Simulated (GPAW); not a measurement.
# HfB (Fm-3m) in GPAW: convergence with smearing width (eV)

Aim: find how far smearing width (eV) must go before the results for HfB settle, at PBE. This setting moves, with any that are tied to it; all else stays.

Everything below comes from runs of GPAW 26.7.0. Logs are shortened: lines on timing, memory, paths and dates and some standing lists are left out, and cuts for length are marked. The log counts tension as positive stress, the text compression.

### 1 The structure

It takes space group Fm-3m (No. 225, cubic). Conventional cell: a = 4.620 Å, b = 4.620 Å, c = 4.620 Å, α = 90.00°, β = 90.00°, γ = 90.00°. Hf (site symmetry m-3m) is surrounded by 6 B at 2.31 Å. B (site symmetry m-3m) has 6 Hf at 2.31 Å as nearest neighbours.

### 2 With smearing width (eV) 0.5

run.py

```python
from ase import Atoms
from ase.dft.bandgap import bandgap
from ase.io import write
from ase.units import GPa
from gpaw import GPAW, PW

atoms = Atoms(['Hf', 'B'],
              cell=[[0.0, 2.31, 2.31],
                    [2.31, 0.0, 2.31],
                    [2.31, 2.31, 0.0]],
              scaled_positions=[[0.5, 0.5, 0.5],
                                [0.0, 0.0, 0.0]],
              pbc=True)

calc = GPAW(mode=PW(800),
            xc='PBE',
            kpts={'size': (10, 10, 10), 'gamma': True},
            occupations={'name': 'fermi-dirac', 'width': 0.5},
            nbands=17,
            convergence={'density': 1e-05, 'energy': 1e-05},
            maxiter=100,
            txt='gpaw.txt')
atoms.calc = calc
energy = atoms.get_potential_energy()
forces = atoms.get_forces()
stress = atoms.get_stress()
calc.write('gs.gpw')
write('result.traj', atoms)
print(f'Energy: {energy:.6f} eV')
print('Forces (eV/A):')
print(forces.round(4))
print('Stress (GPa):', (stress / GPa).round(3))
print('Fermi level:', round(calc.get_fermi_level(), 4), 'eV')
print(f'Gap: {bandgap(calc)[0]:.4f} eV, direct: {bandgap(calc, direct=True)[0]:.4f} eV')
```

Potentials or basis: GPAW PAW data sets (gpaw-data 1.2.1), pw.

Command:

```
$ OMP_NUM_THREADS=1 python run.py
```

Run time: 17 s. Hardware: 1 thread of Arm Neoverse V2, shared host; peak memory 0.17 GiB.

Results:

| Property | Result |
| --- | --- |
| Free energy | -15.1218 eV |
| Pressure | 34.1 GPa |
| Band gap on the k mesh | none (metal or under the smearing width) |

### 3 With smearing width (eV) 0.3

run.py, as its differences from that of step 2:

```diff
@@ -17,3 +17,3 @@
             kpts={'size': (10, 10, 10), 'gamma': True},
-            occupations={'name': 'fermi-dirac', 'width': 0.5},
+            occupations={'name': 'fermi-dirac', 'width': 0.3},
             nbands=17,
```

Potentials or basis: GPAW PAW data sets (gpaw-data 1.2.1), pw.

Command:

```
$ OMP_NUM_THREADS=1 python run.py
```

Wall time 17 s (1 thread of Arm Neoverse V2, shared host); peak memory 0.17 GiB.

Results:

```
Free energy            : -14.8510 eV
Pressure               : 32.9 GPa
Band gap on the k mesh : none (metal or under the smearing width)
```

### 4 With smearing width (eV) 0.2

run.py, as its differences from that of step 3:

```diff
@@ -17,3 +17,3 @@
             kpts={'size': (10, 10, 10), 'gamma': True},
-            occupations={'name': 'fermi-dirac', 'width': 0.3},
+            occupations={'name': 'fermi-dirac', 'width': 0.2},
             nbands=17,
```

Command:

```
$ OMP_NUM_THREADS=1 python run.py
```

Run time: 17 s. Hardware: 1 thread of Arm Neoverse V2, shared host; peak memory 0.17 GiB.

It converged, with:

- Free energy: -14.7643 eV
- Pressure: 32.5 GPa
- Band gap on the k mesh: none (metal or under the smearing width)

### 5 With smearing width (eV) 0.15

run.py, as its differences from that of step 4:

```diff
@@ -17,3 +17,3 @@
             kpts={'size': (10, 10, 10), 'gamma': True},
-            occupations={'name': 'fermi-dirac', 'width': 0.2},
+            occupations={'name': 'fermi-dirac', 'width': 0.15},
             nbands=17,
```

Command:

```
$ OMP_NUM_THREADS=1 python run.py
```

It took 17 s on 1 thread of Arm Neoverse V2, shared host; peak memory 0.17 GiB.

It converged, with:

```yaml
Free_energy: -14.7339 eV
Pressure: 32.3 GPa
Band_gap_on_the_k_mesh: none (metal or under the smearing width)
```

### 6 With smearing width (eV) 0.1

run.py, as its differences from that of step 5:

```diff
@@ -17,3 +17,3 @@
             kpts={'size': (10, 10, 10), 'gamma': True},
-            occupations={'name': 'fermi-dirac', 'width': 0.15},
+            occupations={'name': 'fermi-dirac', 'width': 0.1},
             nbands=17,
```

Potentials or basis: GPAW PAW data sets (gpaw-data 1.2.1), pw.

Command:

```
$ OMP_NUM_THREADS=1 python run.py
```

Wall time 18 s (1 thread of Arm Neoverse V2, shared host); peak memory 0.17 GiB.

Results (log left out):

| Quantity | Value |
| --- | --- |
| Free energy | -14.7114 eV |
| Pressure | 32.1 GPa |
| Band gap on the k mesh | none (metal or under the smearing width) |

### 7 With smearing width (eV) 0.05

run.py, as its differences from that of step 6:

```diff
@@ -17,3 +17,3 @@
             kpts={'size': (10, 10, 10), 'gamma': True},
-            occupations={'name': 'fermi-dirac', 'width': 0.1},
+            occupations={'name': 'fermi-dirac', 'width': 0.05},
             nbands=17,
```

Command:

```
$ OMP_NUM_THREADS=1 python run.py
```

Run time: 19 s. Hardware: 1 thread of Arm Neoverse V2, shared host; peak memory 0.17 GiB.

The run converged. Its results:

* Free energy: -14.6963 eV
* Pressure: 31.9 GPa
* Band gap on the k mesh: none (metal or under the smearing width)

### 8 With smearing width (eV) 0.025

run.py, as its differences from that of step 7:

```diff
@@ -17,3 +17,3 @@
             kpts={'size': (10, 10, 10), 'gamma': True},
-            occupations={'name': 'fermi-dirac', 'width': 0.05},
+            occupations={'name': 'fermi-dirac', 'width': 0.025},
             nbands=17,
```

Command:

```
$ OMP_NUM_THREADS=1 python run.py
```

Run time: 19 s. Hardware: 1 thread of Arm Neoverse V2, shared host; peak memory 0.17 GiB.

The run converged. Its results:

```
Free energy            : -14.6918 eV
Pressure               : 31.7 GPa
Band gap on the k mesh : none (metal or under the smearing width)
```

### 9 With smearing width (eV) 0.01

run.py, as its differences from that of step 8:

```diff
@@ -17,3 +17,3 @@
             kpts={'size': (10, 10, 10), 'gamma': True},
-            occupations={'name': 'fermi-dirac', 'width': 0.025},
+            occupations={'name': 'fermi-dirac', 'width': 0.01},
             nbands=17,
```

Potentials or basis: GPAW PAW data sets (gpaw-data 1.2.1), pw.

Command:

```
$ OMP_NUM_THREADS=1 python run.py
```

gpaw.txt:

```text
__  _  _
 | _ |_)|_||  |
 |__||  | ||/\| - 26.7.0

Input parameters:
  mode=PW(ecut=800.0),
  convergence={'density': 1e-05, 'energy': 1e-05},
  kpts=MonkhorstPack(size=(10, 10, 10), gamma=True),
  maxiter=100,
  nbands=17,
  occupations=Occupations(name='fermi-dirac', width=0.01),
  xc=XC(name='PBE')

Diagonalizing LCAO Hamiltonian
Converting LCAO to pw mode

               Hf

       B

Atoms  # Å, Bohr magnetons
|   | symbol |        x |        y |        z |    initial magnetic moments |
|---|--------|----------|----------|----------|-----------------------------|
| 0 |     Hf | 2.310000 | 2.310000 | 2.310000 | ( 0.0000,  0.0000,  0.0000) |
| 1 |      B | 0.000000 | 0.000000 | 0.000000 | ( 0.0000,  0.0000,  0.0000) |

Unit cell  # Å
| periodic |        x |        y |        z |  lengths |    angles |
|----------|----------|----------|----------|----------|-----------|
|      yes | 0.000000 | 2.310000 | 2.310000 | 3.266833 | 60.000000 |
|      yes | 2.310000 | 0.000000 | 2.310000 | 3.266833 | 60.000000 |
|      yes | 2.310000 | 2.310000 | 0.000000 | 3.266833 | 60.000000 |

Number of symmetries: 48
Symmetry operations  # r_c * U_cc + t_c -> r_c
|    | kind |            matrix            |
|----|------|------------------------------|
|  0 |  σ   |  1, 0, 0,  1, 0,-1,  1,-1, 0 |
|  1 |  C2  |  1, 0, 0,  1,-1, 0,  1, 0,-1 |
|  2 |  E   |  1, 0, 0,  0, 1, 0,  0, 0, 1 |
|  3 |  σ   |  1, 0, 0,  0, 0, 1,  0, 1, 0 |
|  4 |  C4  |  1, 0,-1,  1, 0, 0,  1,-1, 0 |
|  5 |  S6  |  1, 0,-1,  1,-1, 0,  1, 0, 0 |
|  6 |  σ   |  1, 0,-1,  0, 1,-1,  0, 0,-1 |
|  7 |  C3  |  1, 0,-1,  0, 0,-1,  0, 1,-1 |
|  8 |  S6  |  1,-1, 0,  1, 0, 0,  1, 0,-1 |
|  9 |  C4  |  1,-1, 0,  1, 0,-1,  1, 0, 0 |
| 10 |  C3  |  1,-1, 0,  0,-1, 1,  0,-1, 0 |
| 11 |  σ   |  1,-1, 0,  0,-1, 0,  0,-1, 1 |
| 12 |  σ   |  0, 1, 0,  1, 0, 0,  0, 0, 1 |
| 13 |  C4  |  0, 1, 0,  0, 1,-1, -1, 1, 0 |
| 14 |  C3  |  0, 1, 0,  0, 0, 1,  1, 0, 0 |
| 15 |  S6  |  0, 1, 0, -1, 1, 0,  0, 1,-1 |
| 16 |  C2  |  0, 1,-1,  1, 0,-1,  0, 0,-1 |
| 17 |  σ   |  0, 1,-1,  0, 1, 0, -1, 1, 0 |
| 18 |  S4  |  0, 1,-1,  0, 0,-1,  1, 0,-1 |
| 19 |  C4  |  0, 1,-1, -1, 1, 0,  0, 1, 0 |
| 20 |  C3  |  0, 0, 1,  1, 0, 0,  0, 1, 0 |
| 21 |  σ   |  0, 0, 1,  0, 1, 0,  1, 0, 0 |
| 22 |  S6  |  0, 0, 1,  0,-1, 1, -1, 0, 1 |
| 23 |  C4  |  0, 0, 1, -1, 0, 1,  0,-1, 1 |
| 24 |  S4  |  0, 0,-1,  1, 0,-1,  0, 1,-1 |
| 25 |  C3  |  0, 0,-1,  0, 1,-1,  1, 0,-1 |
| 26 |  C2  |  0, 0,-1,  0,-1, 0, -1, 0, 0 |
| 27 |  S6  |  0, 0,-1, -1, 0, 0,  0,-1, 0 |
| 28 |  S4  |  0,-1, 1,  1,-1, 0,  0,-1, 0 |
| 29 |  C4  |  0,-1, 1,  0, 0, 1, -1, 0, 1 |
| 30 |  C2  |  0,-1, 1,  0,-1, 0,  1,-1, 0 |
| 31 |  σ   |  0,-1, 1, -1, 0, 1,  0, 0, 1 |
| 32 |  C3  |  0,-1, 0,  1,-1, 0,  0,-1, 1 |
| 33 |  S6  |  0,-1, 0,  0, 0,-1, -1, 0, 0 |
| 34 |  S4  |  0,-1, 0,  0,-1, 1,  1,-1, 0 |
| 35 |  C2  |  0,-1, 0, -1, 0, 0,  0, 0,-1 |
| 36 |  C2  | -1, 1, 0,  0, 1, 0,  0, 1,-1 |
| 37 |  S6  | -1, 1, 0,  0, 1,-1,  0, 1, 0 |
| 38 |  S4  | -1, 1, 0, -1, 0, 1, -1, 0, 0 |
| 39 |  C3  | -1, 1, 0, -1, 0, 0, -1, 0, 1 |
| 40 |  S6  | -1, 0, 1,  0, 0, 1,  0,-1, 1 |
| 41 |  C2  | -1, 0, 1,  0,-1, 1,  0, 0, 1 |
| 42 |  C3  | -1, 0, 1, -1, 1, 0, -1, 0, 0 |
| 43 |  S4  | -1, 0, 1, -1, 0, 0, -1, 1, 0 |
| 44 |  C2  | -1, 0, 0,  0, 0,-1,  0,-1, 0 |
| 45 |  i   | -1, 0, 0,  0,-1, 0,  0, 0,-1 |
| 46 |  σ   | -1, 0, 0, -1, 1, 0, -1, 0, 1 |
| 47 |  C2  | -1, 0, 0, -1, 0, 1, -1, 1, 0 |

BZ-sampling:
  Number of BZ points: 1000
  Number of IBZ points: 47

  Monkhorst-Pack size: [10, 10, 10]
  Monkhorst-Pack shift: [0.05, 0.05, 0.05]

K-points  # in reciprocal-cell coordinates
|     |                                coordinates |     weight |
|-----|--------------------------------------------|------------|
|   0 | (  0.00000000,   0.00000000,   0.00000000) | 0.00100000 |
|   1 | (  0.10000000,   0.10000000,   0.00000000) | 0.00600000 |
|   2 | (  0.10000000,   0.10000000,   0.10000000) | 0.00800000 |
|   3 | (  0.20000000,   0.10000000,   0.10000000) | 0.01200000 |
|   4 | (  0.20000000,   0.20000000,   0.00000000) | 0.00600000 |
|   5 | (  0.20000000,   0.20000000,   0.10000000) | 0.02400000 |
|   6 | (  0.20000000,   0.20000000,   0.20000000) | 0.00800000 |
|   7 | (  0.30000000,   0.20000000,   0.10000000) | 0.02400000 |
|   8 | (  0.30000000,   0.20000000,   0.20000000) | 0.02400000 |
|   9 | (  0.30000000,   0.30000000,   0.00000000) | 0.00600000 |
| ... |                                            |            |
|  46 | (  0.50000000,   0.50000000,   0.50000000) | 0.00400000 |

Plane wave coefficients: 1295
Cutoff: 800.0 eV

Spin-components: 1 (collinear spins)
Bands:           17
Projectors:      11
Spin-degeneracy: 2
Datatype:        complex128

Parallelization:
  kpt:    1
  domain: 1
  band:   1

Density:
  Valence electrons: 15.0
  Components: 1
  Grid points: [24 24 24]
  Charge: 0.0  # |e|

Potential:
  Grid points: [24 24 24]

species:
  Hf:
    name:    Hafnium
    Z:       72.0
    valence: 12
    core:    60
    charge:  0.0  # [|e|]
    compensation charges:
      type: gauss
      rc: 0.41  # [Å]
      lmax: 2
    cutoffs:
      filter: 2.36  # [Å]
      core: 4.02  # [Å]
    projectors
    | kind |    occ | energy [eV] | rcut [Å] |
    |------|--------|-------------|----------|
    |   5s |  2.000 |     -66.831 |    1.397 |
    |   6s |  2.000 |      -5.097 |    1.397 |
    |   5p |  6.000 |     -35.599 |    1.307 |
    |   6p |  0.000 |      -1.401 |    1.307 |
    |   5d |  2.000 |      -2.699 |    1.334 |
    |    d |        |      24.513 |    1.334 |

    Using partial waves for Hf as LCAO basis

  B:
    name:    Boron
    Z:       5.0
    valence: 3
    core:    2
    charge:  0.0  # [|e|]
    compensation charges:
      type: gauss
      rc: 0.20  # [Å]
      lmax: 2
    cutoffs:
      filter: 1.14  # [Å]
      core: 1.38  # [Å]
    projectors
    | kind |    occ | energy [eV] | rcut [Å] |
    |------|--------|-------------|----------|
    |   2s |  2.000 |      -9.443 |    0.635 |
    |   2p |  1.000 |      -3.606 |    0.635 |
    |    s |        |      17.768 |    0.635 |
    |    p |        |      23.605 |    0.635 |
    |    d |        |       0.000 |    0.635 |

    Using partial waves for B as LCAO basis

Reference energy: -410555.604843  # eV

eigensolver:
  PPCG
  Converge bands: occupied
  niter=2

density mixing:
  MSR1-Mixer
  Pratt-step length: 0.05
  Maximum mixing coefficient: 0.75
  Old densities: 10
  SVD Regularization: 0.005
  Good broyden scale: 1.0
  Trust region scale: 1.0
  Backstep threshold: 4.0
  History deletion threshold: 6.0
  Fourier metric: weight=20.0, sigma=0.015

occupation numbers:
  Fermi-Dirac:
    width: 0.0100  # eV

poisson solver:
  ecut: 6400.0  # eV

xc functional:
  name: PBE with 2 nearest neighbor stencil

convergence criteria:
- Maximum integral of absolute [dens]ity change: 1e-05 electrons / valence electron
- Maximum [total energy] change in last 3 cyles: 1e-05 eV / valence electron
- Maximum integral of absolute [eigenst]ate change: 4e-08 eV^2 / valence electron
maximum number of iterations: 100

SCF iterations
|iter     | |      energy | eigst |  dens |
|---------|-|-------------|-------|-------|
|iter:   1| |  -15.541592 | -0.31 |       |
|iter:   2| |  -15.334353 | -2.61 | -0.97 |
|iter:   3| |  -14.669243 | -1.56 | -1.02 |
|iter:   4| |  -14.683722 | -3.49 | -1.84 |
|iter:   5| |  -14.689878 | -3.79 | -2.12 |
|iter:   6| |  -14.689876 | -6.21 | -3.40 |
|iter:   7| |  -14.689877c| -7.44c| -3.99 |
|iter:   8| |  -14.689877c| -8.13c| -4.56 |
|iter:   9| |  -14.689877c| -9.63c| -5.74c|

Converged in 9 steps
Energy contributions relative to reference atoms: (reference = -410555.604843)

Energy contributions:
  Kinetic:          36.853467
  Coulomb:         -32.439377
  Zero:             -0.465849
  External:          0.000000
  Xc:              -18.637766
  Entropy:          -0.000705
  Spinorbit:         0.000000
  ----------------------------
  Free energy:     -14.690229
  Extrapolated:    -14.689877

dipole moment: (-7.111211, -7.111211, -7.111211)  # |e|*Ang

Fermi level: 10.407
Eigenvalues  # (at kpt = [0.000, 0.000, 0.000])
| band index |      eig [eV] | occ [0-2] |
|------------|---------------|-----------|
|          0 |       -49.181 |     2.000 |
|          1 |       -17.907 |     2.000 |
|          2 |       -17.907 |     2.000 |
|          3 |       -17.907 |     2.000 |
|          4 |         0.877 |     2.000 |
|          5 |        12.625 |     0.000 |
|          6 |        12.625 |     0.000 |
|          7 |        12.625 |     0.000 |
|          8 |        14.406 |     0.000 |
|          9 |        14.406 |     0.000 |
|         10 |        14.406 |     0.000 |
|         11 |        14.662 |     0.000 |
|         12 |        14.662 |     0.000 |
|        ... |               |           |
|         16 |        35.906 |     0.000 |

No gap
No difference between direct/indirect transitions

Forces  # eV/Ang
|       x |        y |        z |
|---------|----------|----------|
| 0.00000 |  0.00000 | -0.00000 |  # Hf   0
| 0.00000 | -0.00000 | -0.00000 |  # B    1

Stress tensor  # eV/Ang^3
|         x |         y |         z |
|-----------|-----------|-----------|
| -0.197195 | -0.000000 | -0.000000 |
| -0.000000 | -0.197195 |  0.000000 |
| -0.000000 |  0.000000 | -0.197195 |

# Writing to gs.gpw (mode='')
```

It took 20 s on 1 thread of Arm Neoverse V2, shared host; peak memory 0.17 GiB.

What came out:

```
Free energy            : -14.6902 eV
Pressure               : 31.6 GPa
Band gap on the k mesh : none (metal or under the smearing width)
```

### 10 Result

| smearing width (eV) | energy less the tightest run, at zero smearing (meV/atom) | pressure (GPa) | SCF cycles | CPU time (s) | peak memory (GiB) |
| --- | --- | --- | --- | --- | --- |
| 0.5 | -9.95 | 34.07 | 8 | 17 | 0.17 |
| 0.3 | -2.58 | 32.94 | 8 | 17 | 0.17 |
| 0.2 | -2.58 | 32.47 | 8 | 17 | 0.17 |
| 0.15 | -2.29 | 32.28 | 8 | 17 | 0.17 |
| 0.1 | -1.36 | 32.10 | 9 | 18 | 0.17 |
| 0.05 | -0.41 | 31.87 | 9 | 19 | 0.17 |
| 0.025 | -0.12 | 31.71 | 9 | 19 | 0.17 |
| 0.01 | 0.00 | 31.59 | 9 | 20 | 0.17 |

Against the tightest run, the energy stays within 1 meV/atom from 0.05 on. Not settled before the last step: the pressure (to 0.1 GPa). Narrower smearing needs a denser k mesh, so at a fixed mesh the narrowest width isn't the most accurate. The tightest run that finished is the yardstick and may itself not be fully converged.

Caveats: the pressure on the cell as given is tens of GPa.
